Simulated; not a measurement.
# TlF: relaxed, then solved by several methods

What cell, bands and charges does TlF have, and do the methods agree? Methods of the runs shown: PAW. Its runs: cell and atoms relaxed (PAW); the reference run (PAW); spin-orbit coupling on (PAW).

Computed with an electronic-structure code (DFT PBE, with the methods named in each step, unless a step's input says otherwise).

### Step 1. The structure to begin with

It takes space group I4/mmm (No. 139, tetragonal). Conventional cell: a = 3.804 Å, b = 3.804 Å, c = 6.120 Å, α = 90.00°, β = 90.00°, γ = 90.00°. Tl (site symmetry 4/mmm) is surrounded by 6 F at 2.69 to 3.06 Å. Around F (site symmetry 4/mmm) lie 6 Tl at 2.69 to 3.06 Å.

As a file:

```xyz
2
Lattice="-1.9020 1.9020 3.0600 1.9020 -1.9020 3.0600 1.9020 1.9020 -3.0600" Properties=species:S:1:pos:R:3 pbc="T T T"
Tl    0.0000    0.0000    0.0000
F     0.0000    0.0000    3.0600
```

Atoms are numbered in the order of the input: Tl1, F2.

### Step 2. Cell and atoms relaxed, PAW

input.yaml

```yaml
crystal:
  lattice:
    - [-1.902, 1.902, 3.06]
    - [1.902, -1.902, 3.06]
    - [1.902, 1.902, -3.06]
  atoms:
    - { symbol: Tl, position: [0.0, 0.0, 0.0] }
    - { symbol: F, position: [0.5, 0.5, 0.0] }
kpoints:
  mp_grid: { grid: [11, 11, 11] }
scf:
  occupations: { method: fermi_dirac, width: 0.02 }
hamiltonian:
  xc: pbe
  pseudopotentials: { kind: paw }
output:
  forces: true
  stress: true
relax:
  f_tol: 0.005
  max_steps: 50
  cell: {}
```

On the command line:

```console
dft run input.yaml --threads 1 --pin off --max-ram 2048MiB --backend cpu --events-out ev --progress --plain --runs-dir out
```

Log (excerpt; [...] marks lines left out):

```text
[...]
Pseudopotentials: kind: paw
Pseudopotential: Tl, paw, valence charge 13, recommended cutoff 420 eV (normal)
Pseudopotential: F, paw, valence charge 7, recommended cutoff 420 eV (normal)
Functional definition: PBE
[...]
Crystal: 2 atoms, lattice volume = 44.279 Å³
Basis set: ecut = 420 eV, 863 PW (Γ), exchange–correlation on 60×60×60 points (8 copies of the dense FFT grid, shifted against one another)
Bands: 14, of which v1, the nominal top of the filled ones, is band 10 counted from 1 (9 counted from 0)
Symmetry: 16 space group operations
Space group: I4/mmm (ITA 139), of the structure as read, at distance tolerance 3.5e-5 Å
k-points: 126 of 1331
[...]
SCF iter   1: F=—  HF=-12253.075276 eV  |F-HF|=—  |Δ(HF+E_count)|=         —  Δρ=1.59e-3  dr2=2.48e-4  ethr=1.77e-3  ⟨swp⟩=6.0  Hψ=9497  notcnv=0
[...]
relax step   1: F+E_penalty+E_count = -12253.07473724 eV  Δ(F+E_penalty+E_count) = +0.000e0 eV  max|allowed force component| = 1.282e-29 eV/Å  Δτ_max = 0.0000 Å  P = +2.490 GPa  Ω = 44.279 Å³  (6 SCF iters, dr2 threshold 1.00e-7 eV, accepted)
[...]
relax step   4: F+E_penalty+E_count = -12253.12413859 eV  Δ(F+E_penalty+E_count) = -7.998e-3 eV  max|allowed force component| = 9.466e-30 eV/Å  Δτ_max = 0.0000 Å  P = +0.403 GPa  Ω = 45.110 Å³  energy of the carried Pulay correction = -1.877e-3 eV  (6 SCF iters, dr2 threshold 2.00e-7 eV, accepted)
[...]
relax step   5: F+E_penalty+E_count = -12253.12384884 eV  Δ(F+E_penalty+E_count) = +2.897e-4 eV  max|allowed force component| = 9.368e-30 eV/Å  Δτ_max = 0.0000 Å  P = +0.050 GPa  Ω = 45.565 Å³  energy of the carried Pulay correction = -2.708e-3 eV  (5 SCF iters, dr2 threshold 2.00e-7 eV, accepted)
[...]
SCF iter   3: F=—  HF=-12253.123840 eV  |F-HF|=—  |Δ(HF+E_count)|=   6.25e-7  Δρ=6.98e-5  dr2=1.60e-6  ethr=1.92e-8  ⟨swp⟩=2.0  Hψ=3022  notcnv=0
```

### Step 3. The log goes on: cell and atoms relaxed, PAW files

Output, continued:

```text
SCF iter   4: F=-12253.123839 eV  HF=-12253.123839 eV  |F-HF|=3.43e-9  |Δ(HF+E_count)|=   3.95e-7  Δρ=5.57e-6  dr2=2.19e-9  ethr=1.22e-10  ⟨swp⟩=3.9  Hψ=7186  notcnv=0
SCF 6 converged in 4 iterations: F = -12253.123839 eV  dr2 = 2.19e-9
relax step   6: F+E_penalty+E_count = -12253.12383923 eV  Δ(F+E_penalty+E_count) = +9.616e-6 eV  max|allowed force component| = 1.144e-29 eV/Å  Δτ_max = 0.0000 Å  P = +0.000 GPa  Ω = 45.597 Å³  energy of the carried Pulay correction = -2.779e-3 eV  (4 SCF iters, dr2 threshold 2.43e-8 eV, accepted)
Basis set: ecut = 420 eV, 909 PW (Γ), exchange–correlation on 54×54×54 points (8 copies of the dense FFT grid, shifted against one another)
Initial wavefunctions: pseudopotential atomic-orbital guess (no wavefunctions were taken with the density)
iter 1 solved again at ethr=3.29e-7 eV; its pass at ethr=3.10e-3 eV (dr2=6.58e-5 eV) is discarded
SCF iter   1: F=—  HF=-12253.132699 eV  |F-HF|=—  |Δ(HF+E_count)|=         —  Δρ=7.28e-4  dr2=3.56e-5  ethr=3.29e-7  ⟨swp⟩=3.3  Hψ=14388  notcnv=0
preconditioner: auto → none  [insulator: Δε(μ)=2.459 eV  Ē_g=15.090 eV  σ=0.020 eV  W_gap=1.00  n_scr=14 (ndim 8)  ℏωp=24.6 eV  f_vac=0.043  D(μ)=0.00/eV (n_scr^D=0)  ε∞_Penn≈3.7]
SCF iter   2: F=—  HF=-12253.132815 eV  |F-HF|=—  |Δ(HF+E_count)|=   1.17e-4  Δρ=3.45e-4  dr2=1.88e-5  ethr=1.78e-7  ⟨swp⟩=2.0  Hψ=3023  notcnv=0
SCF iter   3: F=—  HF=-12253.132848 eV  |F-HF|=—  |Δ(HF+E_count)|=   3.25e-5  Δρ=2.30e-4  dr2=7.73e-6  ethr=9.38e-8  ⟨swp⟩=2.0  Hψ=3022  notcnv=0
SCF iter   4: F=—  HF=-12253.132858 eV  |F-HF|=—  |Δ(HF+E_count)|=   1.07e-5  Δρ=2.08e-5  dr2=4.03e-8  ethr=3.86e-8  ⟨swp⟩=2.0  Hψ=3022  notcnv=0
SCF iter   5: F=—  HF=-12253.132860 eV  |F-HF|=—  |Δ(HF+E_count)|=   1.23e-6  Δρ=1.79e-6  dr2=8.00e-10  ethr=2.01e-10  ⟨swp⟩=2.0  Hψ=3024  notcnv=0
SCF iter   6: F=-12253.132860 eV  HF=-12253.132860 eV  |F-HF|=4.18e-11  |Δ(HF+E_count)|=  2.46e-10  Δρ=2.80e-7  dr2=1.18e-11  ethr=1.00e-12  ⟨swp⟩=4.0  Hψ=8575  notcnv=0
SCF 7 converged in 6 iterations: F = -12253.132860 eV  dr2 = 1.18e-11
relax step   7: F+E_penalty+E_count = -12253.13285973 eV  Δ(F+E_penalty+E_count) = -9.020e-3 eV  max|allowed force component| = 2.643e-29 eV/Å  Δτ_max = 0.0000 Å  P = +0.302 GPa  Ω = 45.597 Å³  stress off target by 4.88e-1 GPa  SCF on the basis re-selected at this cell (its energy is not comparable with the rows above)  (6 SCF iters)
basis re-selected at this cell: Δ(F+E_penalty+E_count) = -9.020e-3 eV, ΔP = +0.302 GPa vs the last step (what re-selecting the basis moved, of the pressure what is left beyond the Pulay correction that the steps carried, after the strain that the cell walked since its last selection, with what the two solves' SCF thresholds leave and, on support functions, any second-order correction that the steps lacked; it is no measure of the basis error at this ecutwfc). The dense FFT grid was sized anew with the basis: this SCF ran on 27×27×27 points, the steps before it on 30×30×30, so part of this shift can come from that change (see relax.cell in the input reference). This SCF's stress stands 4.88e-1 GPa from its target on what of the cell is left free (relax.cell.stress_tol is 5.00e-2 GPa) and its largest allowed force component is 2.64e-29 eV/Å (relax.f_tol is 5.00e-3 eV/Å): not within both, so this SCF does not close the relaxation
Crystal: 2 atoms, lattice volume = 45.894 Å³
Basis set: ecut = 420 eV, 893 PW (Γ), exchange–correlation on 54×54×54 points (8 copies of the dense FFT grid, shifted against one another)
iter 1 solved again at ethr=2.04e-6 eV; its pass at ethr=3.10e-3 eV (dr2=4.09e-4 eV) is discarded
SCF iter   1: F=—  HF=-12253.133615 eV  |F-HF|=—  |Δ(HF+E_count)|=         —  Δρ=9.97e-4  dr2=4.47e-4  ethr=2.04e-6  ⟨swp⟩=1.5  Hψ=12275  notcnv=0
preconditioner: auto → none  [insulator: Δε(μ)=2.498 eV  Ē_g=15.064 eV  σ=0.020 eV  W_gap=1.00  n_scr=14 (ndim 8)  ℏωp=24.5 eV  f_vac=0.043  D(μ)=0.00/eV (n_scr^D=0)  ε∞_Penn≈3.6]
SCF iter   2: F=—  HF=-12253.133554 eV  |F-HF|=—  |Δ(HF+E_count)|=   6.14e-5  Δρ=1.05e-3  dr2=2.95e-4  ethr=2.04e-6  ⟨swp⟩=2.0  Hψ=3307  notcnv=0
SCF iter   3: F=—  HF=-12253.133485 eV  |F-HF|=—  |Δ(HF+E_count)|=   6.85e-5  Δρ=2.48e-4  dr2=1.61e-5  ethr=1.48e-6  ⟨swp⟩=2.0  Hψ=2951  notcnv=0
SCF iter   4: F=—  HF=-12253.133469 eV  |F-HF|=—  |Δ(HF+E_count)|=   1.62e-5  Δρ=3.01e-5  dr2=1.72e-7  ethr=1.00e-9  ⟨swp⟩=3.0  Hψ=7464  notcnv=0
SCF iter   5: F=-12253.133469 eV  HF=-12253.133469 eV  |F-HF|=1.23e-8  |Δ(HF+E_count)|=   2.82e-8  Δρ=8.19e-6  dr2=6.58e-9  ethr=8.62e-10  ⟨swp⟩=2.0  Hψ=6530  notcnv=0
SCF 8 converged in 5 iterations: F = -12253.133469 eV  dr2 = 6.58e-9
relax step   8: F+E_penalty+E_count = -12253.13346916 eV  Δ(F+E_penalty+E_count) = -6.094e-4 eV  max|allowed force component| = 3.155e-30 eV/Å  Δτ_max = 0.0000 Å  P = +0.071 GPa  Ω = 45.894 Å³  energy of the carried Pulay correction = -5.622e-4 eV  (5 SCF iters, dr2 threshold 2.00e-7 eV, accepted)
Crystal: 2 atoms, lattice volume = 45.984 Å³
iter 1 solved again at ethr=2.08e-7 eV; its pass at ethr=3.10e-3 eV (dr2=4.17e-5 eV) is discarded
SCF iter   1: F=—  HF=-12253.133369 eV  |F-HF|=—  |Δ(HF+E_count)|=         —  Δρ=2.69e-4  dr2=3.71e-5  ethr=2.08e-7  ⟨swp⟩=2.0  Hψ=11582  notcnv=0
preconditioner: auto → none  [insulator: Δε(μ)=2.494 eV  Ē_g=15.052 eV  σ=0.020 eV  W_gap=1.00  n_scr=14 (ndim 8)  ℏωp=24.5 eV  f_vac=0.044  D(μ)=0.00/eV (n_scr^D=0)  ε∞_Penn≈3.6]
SCF iter   2: F=—  HF=-12253.133353 eV  |F-HF|=—  |Δ(HF+E_count)|=   1.58e-5  Δρ=3.15e-4  dr2=2.72e-5  ethr=1.86e-7  ⟨swp⟩=2.0  Hψ=3024  notcnv=0
SCF iter   3: F=—  HF=-12253.133345 eV  |F-HF|=—  |Δ(HF+E_count)|=   8.20e-6  Δρ=5.83e-5  dr2=8.45e-7  ethr=1.36e-7  ⟨swp⟩=2.0  Hψ=2509  notcnv=0
SCF iter   4: F=-12253.133344 eV  HF=-12253.133344 eV  |F-HF|=3.30e-9  |Δ(HF+E_count)|=   2.55e-7  Δρ=6.41e-6  dr2=8.98e-9  ethr=1.40e-10  ⟨swp⟩=3.0  Hψ=7493  notcnv=0
SCF 9 converged in 4 iterations: F = -12253.133344 eV  dr2 = 8.98e-9
relax step   9: F+E_penalty+E_count = -12253.13334429 eV  Δ(F+E_penalty+E_count) = +1.249e-4 eV  max|allowed force component| = 1.307e-30 eV/Å  Δτ_max = 0.0000 Å  P = +0.007 GPa  Ω = 45.984 Å³  energy of the carried Pulay correction = -7.387e-4 eV  (4 SCF iters, dr2 threshold 2.81e-8 eV, accepted)
iter 1 solved again at ethr=7.75e-8 eV; its pass at ethr=3.10e-3 eV (dr2=1.55e-5 eV) is discarded
SCF iter   1: F=—  HF=-12253.134178 eV  |F-HF|=—  |Δ(HF+E_count)|=         —  Δρ=9.75e-5  dr2=5.56e-7  ethr=7.75e-8  ⟨swp⟩=3.0  Hψ=14793  notcnv=0
preconditioner: auto → none  [insulator: Δε(μ)=2.490 eV  Ē_g=15.051 eV  σ=0.020 eV  W_gap=1.00  n_scr=14 (ndim 8)  ℏωp=24.5 eV  f_vac=0.044  D(μ)=0.00/eV (n_scr^D=0)  ε∞_Penn≈3.6]
SCF iter   2: F=—  HF=-12253.134176 eV  |F-HF|=—  |Δ(HF+E_count)|=   1.89e-6  Δρ=4.72e-5  dr2=2.88e-7  ethr=2.78e-9  ⟨swp⟩=2.0  Hψ=3023  notcnv=0
SCF iter   3: F=—  HF=-12253.134179 eV  |F-HF|=—  |Δ(HF+E_count)|=   3.34e-6  Δρ=3.09e-5  dr2=1.62e-7  ethr=1.44e-9  ⟨swp⟩=2.0  Hψ=3022  notcnv=0
SCF iter   4: F=—  HF=-12253.134180 eV  |F-HF|=—  |Δ(HF+E_count)|=   8.91e-7  Δρ=2.69e-6  dr2=6.87e-10  ethr=8.11e-10  ⟨swp⟩=2.0  Hψ=3022  notcnv=0
SCF iter   5: F=—  HF=-12253.134180 eV  |F-HF|=—  |Δ(HF+E_count)|=   1.08e-8  Δρ=4.05e-7  dr2=3.38e-11  ethr=3.43e-12  ⟨swp⟩=2.0  Hψ=3024  notcnv=0
SCF iter   6: F=-12253.134180 eV  HF=-12253.134180 eV  |F-HF|=1.09e-11  |Δ(HF+E_count)|=  3.27e-11  Δρ=4.60e-8  dr2=4.44e-13  ethr=1.00e-12  ⟨swp⟩=5.0  Hψ=7075  notcnv=0
SCF 10 converged in 6 iterations: F = -12253.134180 eV  dr2 = 4.44e-13
relax step  10: F+E_penalty+E_count = -12253.13418009 eV  Δ(F+E_penalty+E_count) = -8.358e-4 eV  max|allowed force component| = 3.155e-30 eV/Å  Δτ_max = 0.0000 Å  P = +0.016 GPa  Ω = 45.984 Å³  stress off target by 4.79e-2 GPa  SCF on the basis re-selected at this cell (its energy is not comparable with the rows above)  (6 SCF iters)
basis re-selected at this cell: Δ(F+E_penalty+E_count) = -8.358e-4 eV, ΔP = +0.009 GPa vs the last step (what re-selecting the basis moved, of the pressure what is left beyond the Pulay correction that the steps carried, after the strain that the cell walked since its last selection, with what the two solves' SCF thresholds leave and, on support functions, any second-order correction that the steps lacked; it is no measure of the basis error at this ecutwfc). This SCF's stress stands 4.79e-2 GPa from its target on what of the cell is left free (relax.cell.stress_tol is 5.00e-2 GPa) and its largest allowed force component is 3.16e-30 eV/Å (relax.f_tol is 5.00e-3 eV/Å): within both
SCF converged after 6 iterations
Free energy (F): -12253.134180 eV
Harris-Foulkes:  -12253.134180 eV  (|F-HF|=1.09e-11)
Internal energy: -12253.134180 eV  (E = F + TS)
E sigma→0 (E₀):  -12253.134180 eV
Fermi energy:    5.863652 eV
--- Per-component energies (eV) ---
  E_band       = -59.902045
  E_kinetic    = 536.998298
  E_local      = -1574.963761  (includes V_loc(G=0)·N_el)
  E_nonlocal   = 391.339300
  E_hartree    = 582.911177
  E_xc         = -311.079867
  E_vxc        = -244.574178  (∫ρ·V_xc dr)
  E_paw        = -10361.898459  (= ΣΔE_a)
  E_vpaw       = -334.526161  (= ΣTr[D̂ρ^β])
  E_aug_tail   = 0.002089  (compensation charges beyond the density's cutoff)
  E_ewald      = -1516.442957
  E_smearing   = -0.000000  (= −TS)
  E_closure    = 0.000000  (closes the sum)
  Σ components = -12253.134180   (vs F -12253.134180, Δ=0.00e0)
--- Forces (eV/Å), atoms counted from 1 ---
  atom   1  Tl     0.00000000     0.00000000     0.00000000
  atom   2  F      0.00000000     0.00000000     0.00000000
  max |Σ_I F_I| component: 6.31e-30 eV/Å
--- Stress (GPa, compression-positive) ---
        0.047856       0.000000      -0.000000
        0.000000       0.047856       0.000000
        0.000000       0.000000      -0.046900
  P = ⅓ Tr σ = 0.0163 GPa (0.163 kbar)
--- Relaxed structure (8 steps of the walk, 8 accepted, 2 SCFs on fresh bases) ---
  F+E_penalty+E_count = -12253.13418009 eV   max|allowed force component| = 3.155e-30 eV/Å   (the final SCF, on the basis selected at the relaxed cell)
  cell:  # Å, volume = 45.9843 Å³
    - [-2.0084421823971472, 2.0084421823971472, 2.8499104000542994]
    - [2.0084421823971472, -2.0084421823971472, 2.8499104000542994]
    - [2.0084421823971472, 2.0084421823971472, -2.8499104000542994]
  atoms:
    - { symbol: Tl, position: [-3.7763332242886976e-34, -3.71724949140825e-34, 5.9083732880447264e-36] }
    - { symbol: F, position: [0.5, 0.5, 3.297014554276299e-35] }
```

It took 36 s on 1 thread of Arm Neoverse V1, shared host; peak memory 0.37 GiB.

The steps of the relaxation:

```csv
step,energy from step 1 (eV/cell),largest force component (eV/Å),pressure (GPa),volume (Å³)
1,0.0000,0.0000,2.49,44.28
2,-0.0286,0.0000,-1.27,47.99
3,-0.0414,0.0000,-0.49,46.65
4,-0.0494,0.0000,0.40,45.11
5,-0.0491,0.0000,0.05,45.56
6,-0.0491,0.0000,0.00,45.60
7,-0.0581,0.0000,0.30,45.60
8,-0.0587,0.0000,0.07,45.89
9,-0.0586,0.0000,0.01,45.98
10,-0.0594,0.0000,0.02,45.98
```

Step 1 is the start. Steps 7, 10 repeat the geometry before on a plane-wave basis chosen anew for that cell, so the energy can jump there without any move; the table keeps such jumps.

| input's cell | before | after | change |
| --- | --- | --- | --- |
| a (Å) | 4.074 | 4.024 | -1.2 % |
| b (Å) | 4.074 | 4.024 | -1.2 % |
| c (Å) | 4.074 | 4.024 | -1.2 % |
| α (°) | 124.34 | 120.11 | -4.23° |
| β (°) | 124.34 | 120.11 | -4.23° |
| γ (°) | 82.63 | 89.81 | +7.17° |
| volume (Å³/atom) | 22.14 | 22.99 | +3.9 % |

### Step 4. The relaxed cell, PAW

input.yaml

```yaml
crystal:
  lattice:
    - [-2.0084421824, 2.0084421824, 2.8499104]
    - [2.0084421824, -2.0084421824, 2.8499104]
    - [2.0084421824, 2.0084421824, -2.8499104]
  atoms:
    - { symbol: Tl, position: [0.0, 0.0, 0.0] }
    - { symbol: F, position: [0.5, 0.5, 0.0] }
kpoints:
  mp_grid: { grid: [11, 11, 11] }
scf:
  occupations: { method: fermi_dirac, width: 0.02 }
hamiltonian:
  xc: pbe
  pseudopotentials: { kind: paw }
output:
  forces: true
  stress: true
  eigenvalues: true
  efg: { contact_densities: true }
  populations: true
```

On the command line:

```console
dft run input.yaml --threads 1 --pin off --max-ram 2048MiB --backend cpu --events-out ev --progress --plain --runs-dir out
```

Log:

```text
Tl: output.efg is read without spin–orbit coupling, which moves field gradients at and beside such atoms by some per cent and up to a factor of two; PAW files take it under magnetization.noncollinear and magnetization.spin_orbit
Engine: dft
Pseudopotentials: kind: paw
Pseudopotential: Tl, paw, valence charge 13, recommended cutoff 420 eV (normal)
Pseudopotential: F, paw, valence charge 7, recommended cutoff 420 eV (normal)
Functional definition: PBE
  parameter kappa = 0.804
  parameter beta = 0.06672455060314922
  exchange = pbe_x(kappa = kappa, mu = beta*pi^2/3)
  correlation = pbe_c(beta = beta)
Crystal: 2 atoms, lattice volume = 45.984 Å³
Basis set: ecut = 420 eV, 893 PW (Γ), exchange–correlation on 54×54×54 points (8 copies of the dense FFT grid, shifted against one another)
Bands: 14, of which v1, the nominal top of the filled ones, is band 10 counted from 1 (9 counted from 0)
Symmetry: 16 space group operations
Space group: I4/mmm (ITA 139), of the structure as read, at distance tolerance 3.6e-5 Å
k-points: 126 of 1331
Non-local potential: Tl, projectors of the file, l = 0: 2, l = 1: 2, l = 2: 2, l = 3: 1
Non-local potential: F, projectors of the file, l = 0: 2, l = 1: 2, l = 2: 1
PAW form: soft (Blöchl's): semilocal exchange-correlation on the pseudo side does not see the compensation charge
PAW one-centre angular grid: Tl, 590 points (default); XC on 64 Gauss nodes
PAW one-centre angular grid: F, 110 points (default); XC on 64 Gauss nodes
Initial density: superposition of atomic densities (neutral atoms: chi_scale 0, normalization atom), corrected by the library's trained network
Initial wavefunctions: pseudopotential atomic-orbital guess
Functional: x = pbe(κ = 0.804, μ = 0.2195149727645171), c = pbe(β = 0.06672455060314922)
SCF iter   1: F=—  HF=-12253.134858 eV  |F-HF|=—  |Δ(HF+E_count)|=         —  Δρ=9.71e-4  dr2=4.81e-4  ethr=1.77e-3  ⟨swp⟩=6.0  Hψ=9427  notcnv=0
preconditioner: auto → none  [insulator: Δε(μ)=2.472 eV  Ē_g=15.043 eV  σ=0.020 eV  W_gap=1.00  n_scr=14 (ndim 8)  ℏωp=24.5 eV  f_vac=0.044  D(μ)=0.00/eV (n_scr^D=0)  ε∞_Penn≈3.7]
SCF iter   2: F=—  HF=-12253.134192 eV  |F-HF|=—  |Δ(HF+E_count)|=   6.66e-4  Δρ=1.02e-3  dr2=2.65e-4  ethr=2.41e-6  ⟨swp⟩=2.0  Hψ=4399  notcnv=0
SCF iter   3: F=—  HF=-12253.134154 eV  |F-HF|=—  |Δ(HF+E_count)|=   3.73e-5  Δρ=2.11e-4  dr2=1.71e-5  ethr=1.33e-6  ⟨swp⟩=2.0  Hψ=3022  notcnv=0
SCF iter   4: F=—  HF=-12253.134179 eV  |F-HF|=—  |Δ(HF+E_count)|=   2.49e-5  Δρ=8.67e-5  dr2=2.34e-6  ethr=8.57e-8  ⟨swp⟩=2.0  Hψ=2268  notcnv=0
SCF iter   5: F=—  HF=-12253.134180 eV  |F-HF|=—  |Δ(HF+E_count)|=   6.53e-7  Δρ=1.70e-5  dr2=1.04e-7  ethr=1.17e-8  ⟨swp⟩=2.3  Hψ=2499  notcnv=0
SCF iter   6: F=-12253.134180 eV  HF=-12253.134180 eV  |F-HF|=4.49e-9  |Δ(HF+E_count)|=   5.46e-8  Δρ=3.57e-6  dr2=3.26e-9  ethr=5.00e-10  ⟨swp⟩=4.0  Hψ=5322  notcnv=0
SCF 1 converged in 6 iterations: F = -12253.134180 eV  dr2 = 3.26e-9
SCF converged after 6 iterations
Free energy (F): -12253.134180 eV
Harris-Foulkes:  -12253.134180 eV  (|F-HF|=4.49e-9)
Internal energy: -12253.134180 eV  (E = F + TS)
E sigma→0 (E₀):  -12253.134180 eV
Fermi energy:    5.863636 eV
--- Per-component energies (eV) ---
  E_band       = -59.902093
  E_kinetic    = 536.998318
  E_local      = -1574.963890  (includes V_loc(G=0)·N_el)
  E_nonlocal   = 391.339209
  E_hartree    = 582.911294
  E_xc         = -311.079857
  E_vxc        = -244.574180  (∫ρ·V_xc dr)
  E_paw        = -10361.898385  (= ΣΔE_a)
  E_vpaw       = -334.526220  (= ΣTr[D̂ρ^β])
  E_aug_tail   = 0.002089  (compensation charges beyond the density's cutoff)
  E_ewald      = -1516.442957
  E_smearing   = -0.000000  (= −TS)
  E_closure    = -0.000000  (closes the sum)
  Σ components = -12253.134180   (vs F -12253.134180, Δ=0.00e0)
--- Forces (eV/Å), atoms counted from 1 ---
  atom   1  Tl     0.00000000     0.00000000     0.00000000
  atom   2  F      0.00000000    -0.00000000     0.00000000
  max |Σ_I F_I| component: 6.31e-30 eV/Å
--- Stress (GPa, compression-positive) ---
        0.047798       0.000000       0.000000
        0.000000       0.047798       0.000000
       -0.000000      -0.000000      -0.046961
  P = ⅓ Tr σ = 0.0162 GPa (0.162 kbar)
--- PAW observables at the nuclei: V_zz in 10²¹ V/m², potentials from the cell's mean, atoms counted from 1 ---
  atom   1  Tl V_zz =    +0.386571   η = 0.0000   by run symmetry: allowed
            electrostatic potential = -17130.334985 V   contact ρ = 15284060.005416 e/Å³
  atom   2  F  V_zz =    -0.008940   η = 0.0000   by run symmetry: allowed
            electrostatic potential = -740.662237 V   contact ρ = 3129.174096 e/Å³
--- Band table (eV; the first three rows and the last of 126) ---
  k-point 0: bands = ["-15.9488", "-4.6800", "-4.6796", "-4.6796", "-4.5768", "-4.5725", "0.0477", "2.5257", "2.5257", "2.5342", "14.1503", "14.1912", "14.1912", "17.0556"]
  k-point 1: bands = ["-15.9431", "-4.6862", "-4.6684", "-4.6682", "-4.5909", "-4.5704", "0.0283", "2.5078", "2.5167", "2.7461", "13.0977", "13.7080", "13.7420", "16.1168"]
  k-point 2: bands = ["-15.9288", "-4.7039", "-4.6366", "-4.6361", "-4.6217", "-4.5565", "0.0645", "2.4545", "2.4642", "3.2095", "11.2339", "12.9338", "12.9602", "15.1526"]
  k-point 125: bands = ["-15.8953", "-4.7538", "-4.5696", "-4.5267", "-4.5212", "-4.5174", "1.5910", "1.7360", "2.2537", "2.7518", "8.7670", "11.1129", "11.6984", "14.2431"]
--- Löwdin populations: 2 sites ---
  site symbol       q [e]
     0     Tl     12.4498
     1      F      7.5186
  spilling = 0.001579 (of n_electrons = 20.000000)
```

Wall time 6.2 s (1 thread of Arm Neoverse V1, shared host); peak memory 0.39 GiB.

In short: pressure 0.02 GPa; gap on the k mesh 2.49 eV (an odd mesh misses the zone boundary); Vzz Tl1 0.39 (η = 0.00), F2 -0.01 (η = 0.00) (10²¹ V/m²).

[end of part 1 of 2]
